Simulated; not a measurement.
# CH₁₂GaGe₂NOSn: one molecule under many settings

How do the results and run time of CH₁₂GaGe₂NOSn respond when the settings are drawn wide?

The runs use an electronic-structure code, Gaussian basis; the settings change from run to run.

## Step 1: The relaxed structure

The geometry comes from an earlier relaxation with PBE0-D4 in a triple-zeta def2 set; it is a stationary point, not always the lowest conformer. Sn takes a core potential in def2 sets; no spin-orbit term is included.

SMILES `C[N]([GeH2][GaH2])[GeH]([OH])[SnH3]`, 19 atoms, charge 0, spin multiplicity 1.

Atoms are counted from 1 here; the program's logs count them from 0.

Bond lengths: C1–N2 1.448 Å, C1–H8 1.098 Å, C1–H9 1.098 Å, C1–H10 1.095 Å, N2–Ge3 1.884 Å, N2–Ge5 1.798 Å, Ge3–Ga4 2.459 Å, Ge3–H11 1.550 Å, Ge3–H12 1.553 Å, Ga4–H13 1.579 Å, Ga4–H14 1.571 Å, Ge5–O6 1.856 Å, Ge5–Sn7 2.613 Å, Ge5–H15 1.554 Å, O6–H16 0.962 Å, Sn7–H17 1.706 Å, Sn7–H18 1.702 Å, Sn7–H19 1.706 Å. Angles: N2–C1–H8 113.0°, N2–C1–H9 111.7°, N2–C1–H10 110.4°, H8–C1–H9 107.1°, H8–C1–H10 107.6°, H9–C1–H10 106.8°, C1–N2–Ge3 119.7°, C1–N2–Ge5 120.2°, Ge3–N2–Ge5 119.8°, N2–Ge3–Ga4 100.3°, N2–Ge3–H11 102.5°, N2–Ge3–H12 107.1°, Ga4–Ge3–H11 118.4°, Ga4–Ge3–H12 121.2°, H11–Ge3–H12 105.1°, Ge3–Ga4–H13 118.7°, Ge3–Ga4–H14 117.3°, H13–Ga4–H14 120.2° and more.

## Step 2: LC-wPBE/def2-mTZVP

Options: unrestricted orbitals, atoms shaken by 0.08 Å.

Input file in.yaml:

```yaml
crystal:
  periodic: [false, false, false]
  atoms:
    - {symbol: C, position_ang: [1.186376, -0.736793, 1.649879]}
    - {symbol: N, position_ang: [0.614039, -0.517758, 0.436522]}
    - {symbol: Ge, position_ang: [0.791376, -2.003103, -0.916784]}
    - {symbol: Ga, position_ang: [-0.789615, -1.275938, -2.589881]}
    - {symbol: Ge, position_ang: [0.075391, 1.174379, -0.339523]}
    - {symbol: O, position_ang: [-1.184670, 0.412873, -1.507055]}
    - {symbol: Sn, position_ang: [-1.128628, 2.258499, 1.604146]}
    - {symbol: H, position_ang: [2.389045, -0.503387, 1.731490]}
    - {symbol: H, position_ang: [0.740041, 0.112740, 2.364249]}
    - {symbol: H, position_ang: [1.120338, -1.594965, 1.990299]}
    - {symbol: H, position_ang: [0.455029, -3.256877, 0.016971]}
    - {symbol: H, position_ang: [2.344330, -2.009188, -1.258858]}
    - {symbol: H, position_ang: [-0.217770, -0.588936, -3.861107]}
    - {symbol: H, position_ang: [-2.167813, -1.989475, -2.479124]}
    - {symbol: H, position_ang: [1.057652, 1.990638, -1.214044]}
    - {symbol: H, position_ang: [-1.319283, 1.242170, -2.229486]}
    - {symbol: H, position_ang: [-0.230787, 3.240479, 2.760517]}
    - {symbol: H, position_ang: [-2.120408, 1.244900, 2.513387]}
    - {symbol: H, position_ang: [-2.142973, 3.446370, 0.866379]}
basis:
  gaussian: {orbitals: def2-mTZVP}
magnetization: {spin_polarized: true, initial_magnetization: 0}
hamiltonian: {xc: {name: LC-wPBE}}
```

Command:

```console
$ dft run in.yaml --threads 4 --pin off --events-out ev --progress --plain --max-ram 66560MiB --backend cpu
```

The program printed:

```text
Functional definition: LC-wPBE
  name "LC-wPBE"
  cite "Vydrov & Scuseria, J. Chem. Phys. 125, 234109 (2006) doi:10.1063/1.2409292"
  cite "Heyd & Scuseria, J. Chem. Phys. 120, 7274 (2004) doi:10.1063/1.1668634"
  cite "Ernzerhof & Perdew, J. Chem. Phys. 109, 3313 (1998) doi:10.1063/1.476928"
  cite "Perdew, Burke & Ernzerhof, Phys. Rev. Lett. 77, 3865 (1996) doi:10.1103/PhysRevLett.77.3865"
  parent pbe
  parameter omega = 0.4/bohr
  exchange = pbe_x_sr(omega) + exact_x_lr(omega)
  correlation = pbe_c
2440 factors; their error is unknown
882 factors; integrals over basis functions are off by at most 9.3e-6 eV
mean field evaluation 1: about -175981.3591 eV, gradient 5.6e1 eV
mean field evaluation 2: about -175974.1338 eV, gradient 7.2e1 eV
mean field evaluation 4: about -175992.1771 eV, gradient 3.8e0 eV
mean field evaluation 8: about -175992.2167 eV, gradient 1.0e-1 eV
mean field evaluation 16: about -175992.1433 eV, gradient 1.1e-3 eV
mean field -175992.14333460 eV, -6467.5919757872 hartree, gradient 5.2e-5 eV, S^2 0.000000; 0 other end points of the search recorded, 0 dependent functions left out
reference -175992.14333461 eV, -6467.5919757876 hartree; 75, 75 occupied and 167, 167 virtual orbitals, 2440 factors
Total energy: -175992.14333461 eV, -6467.5919757876 hartree
```

It took 32 s on 4 threads of AMD EPYC 7R13, shared host; peak memory 1.4 GiB.

⟨S²⟩ 0.000.

## Step 3: PBE0-DH/x2c-TZVPPall

Input file in.yaml:

```yaml
crystal:
  periodic: [false, false, false]
  atoms:
    - {symbol: C, position_ang: [1.268374, -0.687274, 1.685651]}
    - {symbol: N, position_ang: [0.734088, -0.554353, 0.345939]}
    - {symbol: Ge, position_ang: [0.903907, -1.981369, -0.872034]}
    - {symbol: Ga, position_ang: [-0.759310, -1.320643, -2.557849]}
    - {symbol: Ge, position_ang: [0.090020, 1.027201, -0.216904]}
    - {symbol: O, position_ang: [-1.126363, 0.479560, -1.507940]}
    - {symbol: Sn, position_ang: [-1.201933, 2.320295, 1.650050]}
    - {symbol: H, position_ang: [2.357749, -0.558109, 1.728445]}
    - {symbol: H, position_ang: [0.828933, 0.047987, 2.373220]}
    - {symbol: H, position_ang: [1.037074, -1.677538, 2.091662]}
    - {symbol: H, position_ang: [0.604406, -3.215949, 0.015256]}
    - {symbol: H, position_ang: [2.410409, -2.098143, -1.231732]}
    - {symbol: H, position_ang: [-0.254847, -0.670400, -3.905380]}
    - {symbol: H, position_ang: [-2.163918, -2.021698, -2.497225]}
    - {symbol: H, position_ang: [1.041353, 1.905123, -1.076107]}
    - {symbol: H, position_ang: [-1.290507, 1.165813, -2.162292]}
    - {symbol: H, position_ang: [-0.120056, 3.156234, 2.669914]}
    - {symbol: H, position_ang: [-2.128985, 1.229288, 2.570927]}
    - {symbol: H, position_ang: [-2.230393, 3.453983, 0.896420]}
basis:
  gaussian: {orbitals: x2c-TZVPPall}
hamiltonian: {xc: {name: PBE0-DH}}
output: {forces: true}
```

Command:

```console
$ dft run in.yaml --threads 4 --pin off --events-out ev --progress --plain --max-ram 66560MiB --backend cuda --devices 0, --max-vram 37GiB
```

The program printed, cut to the lines that bear on the results:

```text
Functional definition: PBE0-DH
  name "PBE0-DH"
  cite "Brémond & Adamo, J. Chem. Phys. 135, 024106 (2011) doi:10.1063/1.3604569"
  cite "Perdew, Burke & Ernzerhof, Phys. Rev. Lett. 77, 3865 (1996) doi:10.1103/PhysRevLett.77.3865"
[...]
3023 factors; integrals over basis functions are off by at most 1.1e-3 eV
[...]
mean field -339910.46122592 eV, -12491.4790504669 hartree, gradient 5.8e-6 eV, S^2 0.000000; 0 other end points of the search recorded, 0 dependent functions left out
48 core orbitals not correlated: weight in the atoms' cores, before any rotation towards them, 1.000 or more for the frozen orbitals, at most 0.000 for the correlated occupied ones
reference -339910.46125869 eV, -12491.4790516711 hartree; 41, 41 occupied and 376, 376 virtual orbitals, 3023 factors
second order -59.02853100 eV of doubles, -0.00000000 eV of singles
[...]
Atom 9 at     1.037074    -1.677538     2.091662 Å, force     0.024599     0.137796    -0.070237 eV/Å
Atom 10 at     0.604406    -3.215949     0.015256 Å, force     0.042292     0.173255    -0.116774 eV/Å
Atom 11 at     2.410409    -2.098143    -1.231732 Å, force    -0.202583     0.018935     0.049795 eV/Å
Atom 12 at    -0.254847    -0.670400    -3.905380 Å, force    -0.077365    -0.108367     0.216746 eV/Å
Atom 13 at    -2.163918    -2.021698    -2.497225 Å, force     0.234200     0.115811    -0.004954 eV/Å
Atom 14 at     1.041353     1.905123    -1.076107 Å, force    -0.131132    -0.130604     0.113292 eV/Å
Atom 15 at    -1.290507     1.165813    -2.162292 Å, force     0.062175    -0.211391     0.216690 eV/Å
Atom 16 at    -0.120056     3.156234     2.669914 Å, force    -0.061393    -0.056595    -0.070074 eV/Å
Atom 17 at    -2.128985     1.229288     2.570927 Å, force     0.060403     0.064578    -0.060942 eV/Å
Atom 18 at    -2.230393     3.453983     0.896420 Å, force     0.066312    -0.072191     0.041276 eV/Å
Dipole moment:     0.034579     0.678595     0.377343 e Å
```

It took 18 s on 1 × H100 (card shared with other runs) with 4 threads of AMD EPYC 7R13, shared host; peak host memory 4.1 GiB.

Largest force 0.309 eV/Å, dipole 3.73 D.

## Step 4: MP2/ANO-RCC-VTZP

Options: multiplicity 3.

in.yaml, as its differences from that of step 3:

```diff
@@ -23,4 +23,6 @@
 basis:
-  gaussian: {orbitals: x2c-TZVPPall}
-hamiltonian: {xc: {name: PBE0-DH}}
+  gaussian: {orbitals: ANO-RCC-VTZP}
+magnetization: {spin_polarized: true, initial_magnetization: 2}
+hamiltonian: {xc: {name: HF}}
+correlation: {method: mp2}
 output: {forces: true}
```

Launched as before.

The program printed, cut to the lines that bear on the results:

```text
Functional definition: HF
  name "HF"
  cite "Fock, Z. Phys. 61, 126 (1930) doi:10.1007/BF01340294"
  parent pbe
[...]
2885 factors; integrals over basis functions are off by at most 1.2e-3 eV
[...]
mean field -339716.67097941 eV, -12484.3573902632 hartree, gradient 6.9e-6 eV, S^2 2.024719; 21 other end points of the search recorded, 0 dependent functions left out
48 core orbitals not correlated: weight in the atoms' cores, before any rotation towards them, 1.000 or more for the frozen orbitals, at most 0.000 for the correlated occupied ones
reference -339716.67097941 eV, -12484.3573902632 hartree; 42, 40 occupied and 365, 367 virtual orbitals, 2885 factors
second order -72.86576866 eV of doubles, -0.00000000 eV of singles
[...]
Total energy: -339789.53674807 eV, -12487.0351578713 hartree
Relativity: scalar
[...]
Atom 9 at     1.037074    -1.677538     2.091662 Å, force     0.104577    -0.043561    -0.316509 eV/Å
Atom 10 at     0.604406    -3.215949     0.015256 Å, force     0.215233     0.479791    -0.224796 eV/Å
Atom 11 at     2.410409    -2.098143    -1.231732 Å, force    -0.587805     0.338846     0.404522 eV/Å
Atom 12 at    -0.254847    -0.670400    -3.905380 Å, force    -0.037576    -0.510919     0.591695 eV/Å
Atom 13 at    -2.163918    -2.021698    -2.497225 Å, force     0.712508     0.131125     0.055267 eV/Å
Atom 14 at     1.041353     1.905123    -1.076107 Å, force    -0.279313    -0.699607     0.295322 eV/Å
Atom 15 at    -1.290507     1.165813    -2.162292 Å, force     0.067285     0.605393    -0.182321 eV/Å
Atom 16 at    -0.120056     3.156234     2.669914 Å, force    -0.147898    -0.125399    -0.181623 eV/Å
Atom 17 at    -2.128985     1.229288     2.570927 Å, force     0.212220     0.139914    -0.101477 eV/Å
Atom 18 at    -2.230393     3.453983     0.896420 Å, force     0.078926    -0.004435     0.319741 eV/Å
Dipole moment:     0.659645    -0.413346     0.622818 e Å
```

Wall time 98 s (1 × H100 (card shared with other runs) with 4 threads of AMD EPYC 7R13, shared host); peak host memory 4.6 GiB.

Largest force 5.038 eV/Å, dipole 4.79 D, ⟨S²⟩ 2.025.

## Step 5: PBE0-DH/def2-TZVPD

Options: the search for lower states set to full.

in.yaml, as its differences from that of step 4:

```diff
@@ -23,6 +23,5 @@
 basis:
-  gaussian: {orbitals: ANO-RCC-VTZP}
-magnetization: {spin_polarized: true, initial_magnetization: 2}
-hamiltonian: {xc: {name: HF}}
-correlation: {method: mp2}
+  gaussian: {orbitals: def2-TZVPD}
+hamiltonian: {xc: {name: PBE0-DH}}
+scf: {lower_state_search: full}
 output: {forces: true}
```

Launched as before.

The program printed, cut to the lines that bear on the results:

```text
Functional definition: PBE0-DH
  name "PBE0-DH"
  cite "Brémond & Adamo, J. Chem. Phys. 135, 024106 (2011) doi:10.1063/1.3604569"
  cite "Perdew, Burke & Ernzerhof, Phys. Rev. Lett. 77, 3865 (1996) doi:10.1103/PhysRevLett.77.3865"
[...]
3180 factors; integrals over basis functions are off by at most 1.0e-3 eV
[...]
mean field -175975.16471451 eV, -6466.9680230076 hartree, gradient 4.7e-6 eV, S^2 0.000000; 0 other end points of the search recorded, 0 dependent functions left out
34 core orbitals not correlated: weight in the atoms' cores, before any rotation towards them, 1.000 or more for the frozen orbitals, at most 0.000 for the correlated occupied ones
reference -175975.16476007 eV, -6466.9680246818 hartree; 41, 41 occupied and 365, 365 virtual orbitals, 3180 factors
second order -57.05809756 eV of doubles, -0.00000000 eV of singles
[...]
Atom 9 at     1.037074    -1.677538     2.091662 Å, force     0.022061     0.105201    -0.049713 eV/Å
Atom 10 at     0.604406    -3.215949     0.015256 Å, force     0.016558     0.077318    -0.066581 eV/Å
Atom 11 at     2.410409    -2.098143    -1.231732 Å, force    -0.100821     0.006631     0.013864 eV/Å
Atom 12 at    -0.254847    -0.670400    -3.905380 Å, force    -0.023098    -0.030067     0.053533 eV/Å
Atom 13 at    -2.163918    -2.021698    -2.497225 Å, force     0.059130     0.026969    -0.006489 eV/Å
Atom 14 at     1.041353     1.905123    -1.076107 Å, force    -0.065883    -0.058482     0.065696 eV/Å
Atom 15 at    -1.290507     1.165813    -2.162292 Å, force     0.024116    -0.119514     0.111326 eV/Å
Atom 16 at    -0.120056     3.156234     2.669914 Å, force    -0.071813    -0.059155    -0.070863 eV/Å
Atom 17 at    -2.128985     1.229288     2.570927 Å, force     0.064406     0.074027    -0.062150 eV/Å
Atom 18 at    -2.230393     3.453983     0.896420 Å, force     0.069113    -0.075491     0.050937 eV/Å
Dipole moment:     0.045234     0.672722     0.379726 e Å
```

Wall time 13 s (1 × H100 (card shared with other runs) with 4 threads of AMD EPYC 7R13, shared host); peak host memory 4.1 GiB.

Largest force 0.165 eV/Å, dipole 3.72 D.

## Step 6: PBE-QIDH/def2-mTZVPP

This run has coordinates scaled by 1.25, density fitting with def2-universal-jkfit, the search for lower states set to full.

Input file in.yaml:

```yaml
crystal:
  periodic: [false, false, false]
  atoms:
    - {symbol: C, position_ang: [1.585467, -0.859092, 2.107064]}
    - {symbol: N, position_ang: [0.917610, -0.692941, 0.432424]}
    - {symbol: Ge, position_ang: [1.129883, -2.476711, -1.090043]}
    - {symbol: Ga, position_ang: [-0.949137, -1.650804, -3.197311]}
    - {symbol: Ge, position_ang: [0.112525, 1.284002, -0.271130]}
    - {symbol: O, position_ang: [-1.407953, 0.599450, -1.884925]}
    - {symbol: Sn, position_ang: [-1.502416, 2.900369, 2.062562]}
    - {symbol: H, position_ang: [2.947187, -0.697636, 2.160556]}
    - {symbol: H, position_ang: [1.036167, 0.059984, 2.966525]}
    - {symbol: H, position_ang: [1.296342, -2.096922, 2.614577]}
    - {symbol: H, position_ang: [0.755507, -4.019936, 0.019071]}
    - {symbol: H, position_ang: [3.013011, -2.622678, -1.539665]}
    - {symbol: H, position_ang: [-0.318559, -0.838000, -4.881725]}
    - {symbol: H, position_ang: [-2.704897, -2.527123, -3.121531]}
    - {symbol: H, position_ang: [1.301691, 2.381404, -1.345134]}
    - {symbol: H, position_ang: [-1.613134, 1.457266, -2.702865]}
    - {symbol: H, position_ang: [-0.150070, 3.945292, 3.337392]}
    - {symbol: H, position_ang: [-2.661231, 1.536610, 3.213658]}
    - {symbol: H, position_ang: [-2.787991, 4.317479, 1.120525]}
basis:
  gaussian: {orbitals: def2-mTZVPP, fitting: {mean_field: def2-universal-jkfit}}
hamiltonian: {xc: {name: PBE-QIDH}}
scf: {lower_state_search: full}
output: {forces: true}
```

Same command.

The program printed, cut to the lines that bear on the results:

```text
Functional definition: PBE-QIDH
  name "PBE-QIDH"
  cite "Brémond, Sancho-García, Pérez-Jiménez & Adamo, J. Chem. Phys. 141, 031101 (2014) doi:10.1063/1.4890314"
  cite "Perdew, Burke & Ernzerhof, Phys. Rev. Lett. 77, 3865 (1996) doi:10.1103/PhysRevLett.77.3865"
[...]
1461 factors; integrals over basis functions are off by at most 8.8e-1 eV
[...]
mean field -175923.08101862 eV, -6465.0539824871 hartree, gradient 8.3e-6 eV, S^2 0.000000; 0 other end points of the search recorded, 0 dependent functions left out; unrestricted orbitals would lower it
34 core orbitals not correlated: weight in the atoms' cores, before any rotation towards them, 1.000 or more for the frozen orbitals, at most 0.000 for the correlated occupied ones
reference -175923.08104370 eV, -6465.0539834089 hartree; 41, 41 occupied and 196, 196 virtual orbitals, 1461 factors
[...]
Atom 9 at     1.296342    -2.096922     2.614577 Å, force     0.846776     4.318458    -2.111690 eV/Å
Atom 10 at     0.755507    -4.019936     0.019071 Å, force     0.643719     2.454316    -1.653891 eV/Å
Atom 11 at     3.013011    -2.622678    -1.539665 Å, force    -2.885243     0.215418     0.757244 eV/Å
Atom 12 at    -0.318559    -0.838000    -4.881725 Å, force    -0.795502    -1.169868     2.431246 eV/Å
Atom 13 at    -2.704897    -2.527123    -3.121531 Å, force     2.554559     1.223860    -0.006408 eV/Å
Atom 14 at     1.301691     2.381404    -1.345134 Å, force    -1.811710    -1.653093     1.535083 eV/Å
Atom 15 at    -1.613134     1.457266    -2.702865 Å, force     1.325842    -4.119423     4.159460 eV/Å
Atom 16 at    -0.150070     3.945292     3.337392 Å, force    -1.695768    -1.341054    -1.630274 eV/Å
Atom 17 at    -2.661231     1.536610     3.213658 Å, force     1.505140     1.759015    -1.487484 eV/Å
Atom 18 at    -2.787991     4.317479     1.120525 Å, force     1.639358    -1.803622     1.199511 eV/Å
Dipole moment:    -0.033000     0.560587     0.185807 e Å
```

It took 6 s on 1 × H100 (card shared with other runs) with 4 threads of AMD EPYC 7R13, shared host; peak host memory 1.6 GiB.

Largest force 6.002 eV/Å, dipole 2.84 D.

## Step 7: revPBE/x2c-TZVPPall

Set apart from the defaults: D4 dispersion.

Input file in.yaml:

```yaml
crystal:
  periodic: [false, false, false]
  atoms:
    - {symbol: C, position_ang: [1.268374, -0.687274, 1.685651]}
    - {symbol: N, position_ang: [0.734088, -0.554353, 0.345939]}
    - {symbol: Ge, position_ang: [0.903907, -1.981369, -0.872034]}
    - {symbol: Ga, position_ang: [-0.759310, -1.320643, -2.557849]}
    - {symbol: Ge, position_ang: [0.090020, 1.027201, -0.216904]}
    - {symbol: O, position_ang: [-1.126363, 0.479560, -1.507940]}
    - {symbol: Sn, position_ang: [-1.201933, 2.320295, 1.650050]}
    - {symbol: H, position_ang: [2.357749, -0.558109, 1.728445]}
    - {symbol: H, position_ang: [0.828933, 0.047987, 2.373220]}
    - {symbol: H, position_ang: [1.037074, -1.677538, 2.091662]}
    - {symbol: H, position_ang: [0.604406, -3.215949, 0.015256]}
    - {symbol: H, position_ang: [2.410409, -2.098143, -1.231732]}
    - {symbol: H, position_ang: [-0.254847, -0.670400, -3.905380]}
    - {symbol: H, position_ang: [-2.163918, -2.021698, -2.497225]}
    - {symbol: H, position_ang: [1.041353, 1.905123, -1.076107]}
    - {symbol: H, position_ang: [-1.290507, 1.165813, -2.162292]}
    - {symbol: H, position_ang: [-0.120056, 3.156234, 2.669914]}
    - {symbol: H, position_ang: [-2.128985, 1.229288, 2.570927]}
    - {symbol: H, position_ang: [-2.230393, 3.453983, 0.896420]}
basis:
  gaussian: {orbitals: x2c-TZVPPall}
hamiltonian: {xc: {name: revPBE}, dispersion: d4}
output: {forces: true}
```

Launched as before.

The program printed, cut to the lines that bear on the results:

```text
Functional definition: revPBE
  name "revPBE"
  cite "Zhang & Yang, Phys. Rev. Lett. 80, 890 (1998) doi:10.1103/PhysRevLett.80.890"
  cite "Perdew, Burke & Ernzerhof, Phys. Rev. Lett. 77, 3865 (1996) doi:10.1103/PhysRevLett.77.3865"
[...]
2884 factors; their error is unknown
[...]
mean field -339952.59072929 eV, -12493.0272811593 hartree, gradient 4.1e-5 eV, S^2 0.000000; 0 other end points of the search recorded, 0 dependent functions left out
[...]
reference -339952.59081058 eV, -12493.0272841467 hartree; 89, 89 occupied and 376, 376 virtual orbitals, 2884 factors
Total energy: -339954.16571506 eV, -12493.0851608186 hartree
Relativity: scalar
Atom 0 at     1.268374    -0.687274     1.685651 Å, force     0.046138     0.009706     0.169664 eV/Å
Atom 1 at     0.734088    -0.554353     0.345939 Å, force    -0.046879    -0.103693     0.026017 eV/Å
[...]
Atom 9 at     1.037074    -1.677538     2.091662 Å, force    -0.049784    -0.216866     0.085687 eV/Å
Atom 10 at     0.604406    -3.215949     0.015256 Å, force    -0.010157    -0.078696     0.098978 eV/Å
Atom 11 at     2.410409    -2.098143    -1.231732 Å, force     0.141557    -0.005074    -0.005489 eV/Å
Atom 12 at    -0.254847    -0.670400    -3.905380 Å, force     0.005153    -0.000257     0.019135 eV/Å
Atom 13 at    -2.163918    -2.021698    -2.497225 Å, force     0.008794     0.015139     0.021339 eV/Å
Atom 14 at     1.041353     1.905123    -1.076107 Å, force     0.095764     0.075605    -0.107701 eV/Å
Atom 15 at    -1.290507     1.165813    -2.162292 Å, force    -0.036831     0.319610    -0.290086 eV/Å
Atom 16 at    -0.120056     3.156234     2.669914 Å, force     0.146121     0.122860     0.145416 eV/Å
Atom 17 at    -2.128985     1.229288     2.570927 Å, force    -0.133299    -0.149371     0.129407 eV/Å
Atom 18 at    -2.230393     3.453983     0.896420 Å, force    -0.141575     0.155223    -0.107401 eV/Å
Dipole moment:     0.020360     0.646911     0.372044 e Å
```

Run time: 11 s. Hardware: 1 × H100 (card shared with other runs) with 4 threads of AMD EPYC 7R13, shared host; peak host memory 1.1 GiB.

Largest force 0.610 eV/Å, dipole 3.59 D.

## Step 8: wPBEh/def2-TZVP

This run has charge -1, multiplicity 2.

in.yaml, as its differences from that of step 7:

```diff
@@ -23,4 +23,5 @@
 basis:
-  gaussian: {orbitals: x2c-TZVPPall}
-hamiltonian: {xc: {name: revPBE}, dispersion: d4}
-output: {forces: true}
+  gaussian: {orbitals: def2-TZVP}
+total_charge: -1
+magnetization: {spin_polarized: true, initial_magnetization: 1}
+hamiltonian: {xc: {name: wPBEh}}
```

Same command.

The program printed, cut to the lines that bear on the results:

```text
Functional definition: wPBEh
  name "wPBEh"
  cite "Heyd, Scuseria & Ernzerhof, J. Chem. Phys. 118, 8207 (2003) doi:10.1063/1.1564060"
  cite "Krukau, Vydrov, Izmaylov & Scuseria, J. Chem. Phys. 125, 224106 (2006) doi:10.1063/1.2404663"
  cite "Heyd & Scuseria, J. Chem. Phys. 120, 7274 (2004) doi:10.1063/1.1668634"
  cite "Ernzerhof & Perdew, J. Chem. Phys. 109, 3313 (1998) doi:10.1063/1.476928"
  cite "Perdew, Burke & Ernzerhof, Phys. Rev. Lett. 77, 3865 (1996) doi:10.1103/PhysRevLett.77.3865"
  parent pbe
[...]
2690 factors; their error is unknown
166 factors; integrals over basis functions are off by at most 3.5e-7 eV
[...]
mean field -175992.08377325 eV, -6467.5897869480 hartree, gradient 1.5e-5 eV, S^2 0.752400; 8 other end points of the search recorded, 0 dependent functions left out
reference -175992.08385277 eV, -6467.5897898704 hartree; 76, 75 occupied and 283, 284 virtual orbitals, 2690 factors
Total energy: -175992.08385277 eV, -6467.5897898704 hartree
```

Wall time 16 s (1 × H100 (card shared with other runs) with 4 threads of AMD EPYC 7R13, shared host); peak host memory 1 GiB.

⟨S²⟩ 0.752.

[end of part 1 of 2]
